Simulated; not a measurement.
# CH₄FNO₂Si: a spread of methods and bases

How do the results and run time of CH₄FNO₂Si respond when the settings are drawn wide?

Program: an electronic-structure code, Gaussian basis. Level of theory: the settings change from run to run. These are calculated values, not measurements.

### 1 The relaxed structure

An earlier PBE0-D4 in a triple-zeta def2 set relaxation fixed the geometry.

SMILES `O[Si@@H]1N[C@H](F)O1`, 10 atoms, charge 0, spin multiplicity 1.

Atoms are counted from 1 here; the program's logs count them from 0.

Bond lengths: O1–Si2 1.621 Å, O1–H7 0.960 Å, Si2–N3 1.712 Å, Si2–O6 1.678 Å, Si2–H8 1.470 Å, N3–C4 1.426 Å, N3–H9 1.002 Å, C4–F5 1.371 Å, C4–O6 1.404 Å, C4–H10 1.094 Å. Angles: Si2–O1–H7 117.4°, O1–Si2–N3 120.1°, O1–Si2–O6 117.6°, O1–Si2–H8 104.1°, N3–Si2–O6 79.4°, N3–Si2–H8 119.7°, O6–Si2–H8 115.3°, Si2–N3–C4 89.2°, Si2–N3–H9 143.5°, C4–N3–H9 123.2°, N3–C4–F5 112.7°, N3–C4–O6 99.9°, N3–C4–H10 116.5°, F5–C4–O6 109.9°, F5–C4–H10 106.0°, O6–C4–H10 111.9°, Si2–O6–C4 91.4°.

### 2 r2SCAN50/def2-SVP

Options: charge +1, multiplicity 2, atoms shaken by 0.15 Å, D3(BJ) dispersion.

in.yaml reads:

```yaml
crystal:
  periodic: [false, false, false]
  atoms:
    - {symbol: O, position_ang: [-1.193605, -2.009704, -0.167302]}
    - {symbol: Si, position_ang: [-0.072779, -1.295130, -0.390589]}
    - {symbol: N, position_ang: [0.655410, 0.324342, 1.118087]}
    - {symbol: C, position_ang: [0.026513, 0.958379, 0.063375]}
    - {symbol: F, position_ang: [-0.649634, 1.959685, 0.802887]}
    - {symbol: O, position_ang: [-0.423761, 0.757777, -1.185734]}
    - {symbol: H, position_ang: [-1.849422, -1.819336, 0.472355]}
    - {symbol: H, position_ang: [1.129140, -1.745096, -1.276934]}
    - {symbol: H, position_ang: [1.410347, 0.560963, 1.227457]}
    - {symbol: H, position_ang: [0.840201, 1.993477, -0.406641]}
basis:
  gaussian: {orbitals: def2-SVP}
total_charge: 1
magnetization: {spin_polarized: true, initial_magnetization: 1}
hamiltonian: {xc: {name: r2SCAN50}, dispersion: d3bj}
output: {forces: true}
```

The run is started by

```sh
dft run in.yaml --threads 4 --pin off --events-out ev --progress --plain --max-ram 10444MiB
```

The log of the run:

```text
Warning: the engine holds no damping parameters fitted to this dispersion correction and functional, so the run takes those fitted to r2scan50 beside the three-body term, which d3bj leaves out (hamiltonian.dispersion, under Limitations)
Functional definition: r2SCAN50
  name "r2SCAN50"
  cite "Bursch, Neugebauer, Ehlert & Grimme, J. Chem. Phys. 156, 134105 (2022) doi:10.1063/5.0086040"
  cite "Furness, Kaplan, Ning, Perdew & Sun, J. Phys. Chem. Lett. 11, 8208 (2020) doi:10.1021/acs.jpclett.0c02405"
  cite "Furness, Kaplan, Ning, Perdew & Sun, J. Phys. Chem. Lett. 11, 9248 (2020) doi:10.1021/acs.jpclett.0c03077"
  parent r2scan
  parameter a = 0.5
  parameter k0 = 0.174
  parameter k1 = 0.065
  parameter a1 = 4.9479
  exchange = (1 - a)*r2scan_x(k0 = k0, k1 = k1, a1 = a1) + a*exact_x
  correlation = r2scan_c
1048 factors; integrals over basis functions are off by at most 1.0e-3 eV
mean field evaluation 1: about -17232.4989 eV, gradient 5.8e1 eV
mean field evaluation 2: about -17227.3634 eV, gradient 6.7e1 eV
mean field evaluation 4: about -17245.5530 eV, gradient 5.3e0 eV
mean field evaluation 8: about -17245.7491 eV, gradient 6.7e-1 eV
mean field evaluation 16: about -17245.7550 eV, gradient 1.3e-2 eV
mean field evaluation 32: about -17245.7550 eV, gradient 5.1e-5 eV
mean field -17245.75503845 eV, -633.7698080706 hartree, gradient 5.1e-5 eV, S^2 0.768135; 2 other end points of the search recorded, 0 dependent functions left out
the calculation of the forces begins
reference -17245.75504423 eV, -633.7698082830 hartree; 28, 27 occupied and 80, 81 virtual orbitals, 1048 factors
Total energy: -17245.82734848 eV, -633.7724654150 hartree
Atom 0 at    -1.193605    -2.009704    -0.167302 Å, force   -14.987012    -9.168458     3.352495 eV/Å
Atom 1 at    -0.072779    -1.295130    -0.390589 Å, force    19.938481    12.441012    -4.309105 eV/Å
Atom 2 at     0.655410     0.324342     1.118087 Å, force   -22.086703   -10.493088    -8.739046 eV/Å
Atom 3 at     0.026513     0.958379     0.063375 Å, force    -0.669332     7.285365     1.391207 eV/Å
Atom 4 at    -0.649634     1.959685     0.802887 Å, force    -0.520915    -0.712438    -2.596571 eV/Å
Atom 5 at    -0.423761     0.757777    -1.185734 Å, force     1.392417    -3.835029     5.883552 eV/Å
Atom 6 at    -1.849422    -1.819336     0.472355 Å, force    -1.786568    -0.532114     0.807067 eV/Å
Atom 7 at     1.129140    -1.745096    -1.276934 Å, force    -1.529655     0.356430     0.999924 eV/Å
Atom 8 at     1.410347     0.560963     1.227457 Å, force    20.233819     5.409749     2.987850 eV/Å
Atom 9 at     0.840201     1.993477    -0.406641 Å, force     0.015468    -0.751429     0.222627 eV/Å
Dipole moment:     0.355965    -0.950202    -0.132188 e Å
```

Run time: 6 s. Hardware: 4 threads of Arm Neoverse V2, shared host; peak memory 0.36 GiB.

Largest force 25.967 eV/Å, ⟨S²⟩ 0.768.

### 3 wB97M-V/aug-cc-pVDZ

This run has density fitting with cc-pVTZ-jkfit, finite nuclei, relativity set to scalar.

in.yaml reads:

```yaml
crystal:
  periodic: [false, false, false]
  atoms:
    - {symbol: O, position_ang: [-1.056606, -2.011645, -0.016312]}
    - {symbol: Si, position_ang: [0.054529, -0.913008, -0.447910]}
    - {symbol: N, position_ang: [0.682754, 0.174844, 0.715033]}
    - {symbol: C, position_ang: [0.158423, 1.260673, -0.046116]}
    - {symbol: F, position_ang: [-0.750384, 2.008354, 0.656331]}
    - {symbol: O, position_ang: [-0.494626, 0.547514, -1.063966]}
    - {symbol: H, position_ang: [-1.765281, -1.719666, 0.562185]}
    - {symbol: H, position_ang: [0.974159, -1.656994, -1.321353]}
    - {symbol: H, position_ang: [1.393214, 0.286793, 1.412941]}
    - {symbol: H, position_ang: [0.886918, 1.971834, -0.447835]}
basis:
  gaussian: {orbitals: aug-cc-pVDZ, fitting: {mean_field: cc-pVTZ-jkfit}, nuclear_model: gaussian}
hamiltonian: {xc: {name: wB97M-V}, pseudopotentials: {relativity: scalar}}
```

Same command.

The log of the run:

```text
Functional definition: wB97M-V
  name "wB97M-V"
  cite "Mardirossian & Head-Gordon, J. Chem. Phys. 144, 214110 (2016) doi:10.1063/1.4952647"
  cite "Becke, J. Chem. Phys. 107, 8554 (1997) doi:10.1063/1.475007"
  cite "Vydrov & Van Voorhis, J. Chem. Phys. 133, 244103 (2010) doi:10.1063/1.3521275"
  # Of w^i u^j: cxij and so on, Table III.
  parameter omega = 0.3/bohr
  parameter cx = 0.15
  parameter cx01 = 1.007
  parameter cx10 = 0.259
  parameter css00 = 0.443
  parameter css04 = -1.437
  parameter css10 = -4.535
  parameter css20 = -3.390
  parameter css43 = 4.278
  parameter cos00 = 1.000
  parameter cos10 = 1.358
  parameter cos20 = 2.924
  parameter cos21 = -8.812
  parameter cos60 = -1.390
  parameter cos61 = 9.142
  parameter b = 6.0
  parameter c = 0.01
  gx(w, u) = 1 - cx + cx01*u + cx10*w
  gss(w, u) = css00 + css04*u^4 + css10*w + css20*w^2 + css43*w^4*u^3
  gos(w, u) = cos00 + cos10*w + (cos20 + cos21*u)*w^2 + (cos60 + cos61*u)*w^6
  exchange = spin_sum(e_x_unif_sr(omega)*gx(b97_w, b97_u_x)) + cx*exact_x_sr(omega) + exact_x_lr(omega)
  correlation = spin_sum(e_c_pw_mod_same_spin*gss(b97_w, b97_u_same))
      + integral(e_c_pw_mod_opposite_spin*gos(b97_w_opposite, b97_u_opposite)) + vv10(b, c)
636 factors; integrals over basis functions are off by at most 2.2e-1 eV
636 factors; integrals over basis functions are off by at most 2.4e-3 eV
mean field evaluation 1: about -17292.9699 eV, gradient 7.1e1 eV
mean field evaluation 2: about -17293.2532 eV, gradient 7.2e1 eV
mean field evaluation 4: about -17301.9590 eV, gradient 2.9e0 eV
mean field evaluation 8: about -17301.9836 eV, gradient 1.4e-1 eV
mean field evaluation 16: about -17301.9837 eV, gradient 4.0e-5 eV
mean field -17301.98366733 eV, -635.8361720687 hartree, gradient 4.0e-5 eV, S^2 0.000000; 0 other end points of the search recorded, 0 dependent functions left out
reference -17301.98374842 eV, -635.8361750487 hartree; 28, 28 occupied and 150, 150 virtual orbitals, 636 factors
Total energy: -17301.98374842 eV, -635.8361750487 hartree
Relativity: scalar
```

Wall time 7 s (4 threads of Arm Neoverse V2, shared host); peak memory 0.55 GiB.

### 4 HF/def2-mTZVP

Options: multiplicity 3, restricted open-shell orbitals, atoms shaken by 0.15 Å, high accuracy.

in.yaml reads:

```yaml
crystal:
  periodic: [false, false, false]
  atoms:
    - {symbol: O, position_ang: [-1.368693, -2.092916, -0.032437]}
    - {symbol: Si, position_ang: [0.314539, -0.815037, -0.618508]}
    - {symbol: N, position_ang: [0.581692, 0.019359, 0.389382]}
    - {symbol: C, position_ang: [0.321254, 1.326567, -0.020471]}
    - {symbol: F, position_ang: [-0.800572, 2.056842, 0.480052]}
    - {symbol: O, position_ang: [-0.232279, 0.417260, -0.975752]}
    - {symbol: H, position_ang: [-1.850552, -1.702918, 0.605296]}
    - {symbol: H, position_ang: [0.910501, -1.554961, -1.175565]}
    - {symbol: H, position_ang: [1.313649, 0.033494, 1.504430]}
    - {symbol: H, position_ang: [1.013319, 1.905341, -0.554379]}
basis:
  gaussian: {orbitals: def2-mTZVP}
magnetization: {spin_polarized: false, initial_magnetization: 2}
hamiltonian: {xc: {name: HF}}
accuracy: high
```

Launched as before.

The log of the run:

```text
Functional definition: HF
  name "HF"
  cite "Fock, Z. Phys. 61, 126 (1930) doi:10.1007/BF01340294"
  parent pbe
  exchange = exact_x
  correlation = 0
2782 factors; integrals over basis functions are off by at most 7.7e-9 eV
mean field evaluation 1: about -17194.2279 eV, gradient 5.6e1 eV
mean field evaluation 2: about -17194.2366 eV, gradient 5.6e1 eV
mean field evaluation 4: about -17198.4425 eV, gradient 3.5e1 eV
mean field evaluation 8: about -17201.6613 eV, gradient 3.4e0 eV
mean field evaluation 16: about -17202.6977 eV, gradient 4.5e-1 eV
mean field evaluation 32: about -17202.6848 eV, gradient 1.1e0 eV
mean field evaluation 64: about -17201.6806 eV, gradient 1.0e0 eV
mean field evaluation 96: about -17202.9201 eV, gradient 1.5e0 eV
mean field evaluation 128: about -17202.5795 eV, gradient 5.4e0 eV
mean field evaluation 160: about -17199.1741 eV, gradient 2.6e0 eV
mean field evaluation 192: about -17202.3580 eV, gradient 2.7e0 eV
mean field evaluation 224: about -17203.0610 eV, gradient 3.8e0 eV
mean field evaluation 256: about -17203.1071 eV, gradient 3.5e-1 eV
mean field evaluation 288: about -17202.9943 eV, gradient 1.2e-1 eV
mean field evaluation 320: about -17200.3399 eV, gradient 4.5e0 eV
mean field evaluation 352: about -17202.4665 eV, gradient 1.8e0 eV
mean field evaluation 384: about -17202.9569 eV, gradient 2.9e-1 eV
mean field evaluation 416: about -17202.9182 eV, gradient 3.9e-1 eV
mean field evaluation 448: about -17202.7869 eV, gradient 2.5e0 eV
mean field evaluation 480: about -17193.4647 eV, gradient 2.8e1 eV
mean field evaluation 512: about -17202.6158 eV, gradient 1.9e0 eV
mean field evaluation 544: about -17197.7726 eV, gradient 6.3e0 eV
mean field evaluation 576: about -17200.6127 eV, gradient 1.2e1 eV
mean field evaluation 608: about -17194.2279 eV, gradient 5.6e1 eV
mean field evaluation 640: about -17201.2886 eV, gradient 5.2e-4 eV
mean field evaluation 672: about -17203.0057 eV, gradient 3.3e-1 eV
mean field -17203.13398687 eV, -632.2035133144 hartree, gradient 5.0e-8 eV, S^2 2.000000; 6 other end points of the search recorded, 0 dependent functions left out
reference -17203.13398687 eV, -632.2035133144 hartree; 29, 27 occupied and 110, 112 virtual orbitals, 2782 factors
Total energy: -17203.13398687 eV, -632.2035133144 hartree
```

It took 23 s on 4 threads of Arm Neoverse V2, shared host; peak memory 0.65 GiB.

### 5 wB97X/cc-pVTZ

Options: relativity set to scalar.

in.yaml reads:

```yaml
crystal:
  periodic: [false, false, false]
  atoms:
    - {symbol: O, position_ang: [-1.056606, -2.011645, -0.016312]}
    - {symbol: Si, position_ang: [0.054529, -0.913008, -0.447910]}
    - {symbol: N, position_ang: [0.682754, 0.174844, 0.715033]}
    - {symbol: C, position_ang: [0.158423, 1.260673, -0.046116]}
    - {symbol: F, position_ang: [-0.750384, 2.008354, 0.656331]}
    - {symbol: O, position_ang: [-0.494626, 0.547514, -1.063966]}
    - {symbol: H, position_ang: [-1.765281, -1.719666, 0.562185]}
    - {symbol: H, position_ang: [0.974159, -1.656994, -1.321353]}
    - {symbol: H, position_ang: [1.393214, 0.286793, 1.412941]}
    - {symbol: H, position_ang: [0.886918, 1.971834, -0.447835]}
basis:
  gaussian: {orbitals: cc-pVTZ}
hamiltonian: {xc: {name: wB97X}, pseudopotentials: {relativity: scalar}}
output: {forces: true}
```

The command is unchanged.

The log of the run:

```text
Functional definition: wB97X
  name "wB97X"
  cite "Chai & Head-Gordon, J. Chem. Phys. 128, 084106 (2008) doi:10.1063/1.2834918"
  cite "Becke, J. Chem. Phys. 107, 8554 (1997) doi:10.1063/1.475007"
  parameter omega = 0.3/bohr
  parameter cx = 0.157706
  parameter cx1 = 0.726479
  parameter cx2 = 1.04760
  parameter cx3 = -5.70635
  parameter cx4 = 13.2794
  parameter css1 = -4.33879
  parameter css2 = 18.2308
  parameter css3 = -31.7430
  parameter css4 = 17.2901
  parameter cos1 = 2.37031
  parameter cos2 = -11.3995
  parameter cos3 = 6.58405
  parameter cos4 = -3.78132
  # The coefficients of nought are those of the uniform gas.
  exchange = spin_sum(e_x_unif_sr(omega)*poly(b97_u_x, 1 - cx, cx1, cx2, cx3, cx4)) + cx*exact_x_sr(omega)
      + exact_x_lr(omega)
  correlation = spin_sum(e_c_pw_same_spin*poly(b97_u_same, 1, css1, css2, css3, css4))
      + integral(e_c_pw_opposite_spin*poly(b97_u_opposite, 1, cos1, cos2, cos3, cos4))
1343 factors; their error is unknown
283 factors; integrals over basis functions are off by at most 8.3e-6 eV
mean field evaluation 1: about -17297.3924 eV, gradient 7.2e1 eV
mean field evaluation 2: about -17297.8676 eV, gradient 7.2e1 eV
mean field evaluation 4: about -17305.6058 eV, gradient 2.8e0 eV
mean field evaluation 8: about -17305.6190 eV, gradient 4.9e-2 eV
mean field evaluation 16: about -17305.6118 eV, gradient 3.4e-4 eV
mean field -17305.61179526 eV, -635.9695033107 hartree, gradient 2.5e-5 eV, S^2 0.000000; 0 other end points of the search recorded, 0 dependent functions left out
the calculation of the forces begins
reference -17305.61176518 eV, -635.9695022056 hartree; 28, 28 occupied and 212, 212 virtual orbitals, 1343 factors
Total energy: -17305.61176518 eV, -635.9695022056 hartree
Relativity: scalar
Atom 0 at    -1.056606    -2.011645    -0.016312 Å, force    -0.292267    -0.123316     0.160282 eV/Å
Atom 1 at     0.054529    -0.913008    -0.447910 Å, force     0.235185    -0.132124    -0.120541 eV/Å
Atom 2 at     0.682754     0.174844     0.715033 Å, force     0.124952     0.011726     0.186585 eV/Å
Atom 3 at     0.158423     1.260673    -0.046116 Å, force     0.134164     0.175414    -0.091418 eV/Å
Atom 4 at    -0.750384     2.008354     0.656331 Å, force    -0.078604     0.047765     0.059341 eV/Å
Atom 5 at    -0.494626     0.547514    -1.063966 Å, force    -0.077731     0.127479    -0.099307 eV/Å
Atom 6 at    -1.765281    -1.719666     0.562185 Å, force     0.095346    -0.054648    -0.083026 eV/Å
Atom 7 at     0.974159    -1.656994    -1.321353 Å, force    -0.024588     0.015231     0.022252 eV/Å
Atom 8 at     1.393214     0.286793     1.412941 Å, force    -0.057614    -0.006730    -0.068685 eV/Å
Atom 9 at     0.886918     1.971834    -0.447835 Å, force    -0.058842    -0.060796     0.034516 eV/Å
Dipole moment:     0.371872    -0.155391     0.268349 e Å
```

Run time: 8 s. Hardware: 4 threads of Arm Neoverse V2, shared host; peak memory 0.81 GiB.

Largest force 0.355 eV/Å, dipole 2.33 D.

### 6 B3LYP/def2-mTZVP

Set apart from the defaults: atoms shaken by 0.15 Å.

in.yaml reads:

```yaml
crystal:
  periodic: [false, false, false]
  atoms:
    - {symbol: O, position_ang: [-1.233597, -1.958348, -0.017978]}
    - {symbol: Si, position_ang: [-0.003408, -0.964908, -0.653916]}
    - {symbol: N, position_ang: [0.767653, 0.405438, 0.712264]}
    - {symbol: C, position_ang: [0.136279, 1.295331, 0.331334]}
    - {symbol: F, position_ang: [-0.491334, 2.003414, 0.727571]}
    - {symbol: O, position_ang: [-0.331284, 0.670782, -0.994149]}
    - {symbol: H, position_ang: [-1.776569, -1.559749, 0.604838]}
    - {symbol: H, position_ang: [0.950524, -1.794411, -1.320998]}
    - {symbol: H, position_ang: [1.454801, 0.261125, 1.405566]}
    - {symbol: H, position_ang: [0.830629, 1.738825, -0.209172]}
basis:
  gaussian: {orbitals: def2-mTZVP}
hamiltonian: {xc: {name: B3LYP}}
output: {forces: true}
```

Same command.

The log of the run:

```text
Functional definition: B3LYP
  name "B3LYP"
  cite "Stephens, Devlin, Chabalowski & Frisch, J. Phys. Chem. 98, 11623 (1994) doi:10.1021/j100096a001"
  cite "Becke, Phys. Rev. A 38, 3098 (1988) doi:10.1103/PhysRevA.38.3098"
  cite "Lee, Yang & Parr, Phys. Rev. B 37, 785 (1988) doi:10.1103/PhysRevB.37.785"
  cite "Vosko, Wilk & Nusair, Can. J. Phys. 58, 1200 (1980) doi:10.1139/p80-159"
  parameter a0 = 0.2
  parameter ax = 0.72
  parameter ac = 0.81
  exchange = (1 - a0 - ax)*slater_x + ax*b88_x + a0*exact_x
  correlation = (1 - ac)*vwn_rpa_c + ac*lyp_c
1168 factors; their error is unknown
mean field evaluation 1: about -17258.5721 eV, gradient 1.0e2 eV
mean field evaluation 2: about -17177.7909 eV, gradient 2.0e2 eV
mean field evaluation 4: about -17276.1287 eV, gradient 2.5e1 eV
mean field evaluation 8: about -17277.0880 eV, gradient 1.6e-1 eV
mean field evaluation 16: about -17277.1489 eV, gradient 1.5e-3 eV
mean field -17277.14889952 eV, -634.9235111851 hartree, gradient 5.1e-5 eV, S^2 0.000000; 0 other end points of the search recorded, 0 dependent functions left out
the calculation of the forces begins
reference -17277.14914735 eV, -634.9235202927 hartree; 28, 28 occupied and 111, 111 virtual orbitals, 1168 factors
Total energy: -17277.14914735 eV, -634.9235202927 hartree
Atom 0 at    -1.233597    -1.958348    -0.017978 Å, force     3.234764    -0.796751    -3.054010 eV/Å
Atom 1 at    -0.003408    -0.964908    -0.653916 Å, force    -1.192081     3.891051     4.089632 eV/Å
Atom 2 at     0.767653     0.405438     0.712264 Å, force     7.536300   -21.238739     8.838444 eV/Å
Atom 3 at     0.136279     1.295331     0.331334 Å, force    16.032145   -10.149347   -23.063784 eV/Å
Atom 4 at    -0.491334     2.003414     0.727571 Å, force   -25.712062    23.970829    17.190080 eV/Å
Atom 5 at    -0.331284     0.670782    -0.994149 Å, force    -3.160562    -2.459764    -2.455731 eV/Å
Atom 6 at    -1.776569    -1.559749     0.604838 Å, force    -1.764320     1.413899     1.942280 eV/Å
Atom 7 at     0.950524    -1.794411    -1.320998 Å, force     0.364363    -0.374217    -0.578720 eV/Å
Atom 8 at     1.454801     0.261125     1.405566 Å, force     0.395653     0.644682     0.969125 eV/Å
Atom 9 at     0.830629     1.738825    -0.209172 Å, force     4.265801     5.098355    -3.877315 eV/Å
Dipole moment:     0.187055    -0.221075     0.294467 e Å
```

It took 1.9 s on 4 threads of Arm Neoverse V2, shared host; peak memory 0.33 GiB.

Largest force 39.131 eV/Å, dipole 1.98 D.

### 7 MP2/def2-TZVPD

Options: charge +1, multiplicity 2, atoms shaken by 0.08 Å, correlated electrons set to all.

in.yaml reads:

```yaml
crystal:
  periodic: [false, false, false]
  atoms:
    - {symbol: O, position_ang: [-1.048979, -2.066844, -0.091708]}
    - {symbol: Si, position_ang: [0.095346, -0.895004, -0.418391]}
    - {symbol: N, position_ang: [0.768745, 0.117097, 0.748633]}
    - {symbol: C, position_ang: [0.171874, 1.326751, -0.058302]}
    - {symbol: F, position_ang: [-0.828012, 1.945961, 0.516301]}
    - {symbol: O, position_ang: [-0.688480, 0.575010, -0.953604]}
    - {symbol: H, position_ang: [-1.938804, -1.741879, 0.529358]}
    - {symbol: H, position_ang: [0.963072, -1.623979, -1.394781]}
    - {symbol: H, position_ang: [1.429364, 0.239303, 1.499415]}
    - {symbol: H, position_ang: [0.783698, 1.948914, -0.495696]}
basis:
  gaussian: {orbitals: def2-TZVPD}
total_charge: 1
magnetization: {spin_polarized: true, initial_magnetization: 1}
hamiltonian: {xc: {name: HF}}
correlation: {method: mp2, electrons: all}
```

Same command.

The log of the run:

```text
Functional definition: HF
  name "HF"
  cite "Fock, Z. Phys. 61, 126 (1930) doi:10.1007/BF01340294"
  parent pbe
  exchange = exact_x
  correlation = 0
1804 factors; integrals over basis functions are off by at most 1.2e-3 eV
mean field evaluation 1: about -17202.5789 eV, gradient 5.0e1 eV
mean field evaluation 2: about -17202.5877 eV, gradient 5.0e1 eV
mean field evaluation 4: about -17212.9236 eV, gradient 6.0e0 eV
mean field evaluation 8: about -17213.8357 eV, gradient 7.6e-1 eV
mean field evaluation 16: about -17213.8641 eV, gradient 2.4e-6 eV
mean field evaluation 32: about -17213.5480 eV, gradient 2.9e-3 eV
mean field -17213.86412082 eV, -632.5978384639 hartree, gradient 2.5e-6 eV, S^2 0.762689; 6 other end points of the search recorded, 0 dependent functions left out
reference -17213.86412082 eV, -632.5978384639 hartree; 28, 27 occupied and 245, 246 virtual orbitals, 1804 factors
second order -36.95155575 eV of doubles, -0.00000000 eV of singles
Total energy: -17250.81567657 eV, -633.9557830909 hartree
```

Run time: 33 s. Hardware: 4 threads of Arm Neoverse V2, shared host; peak memory 1.1 GiB.

⟨S²⟩ 0.763.

(Part 1 of 2 ends here.)
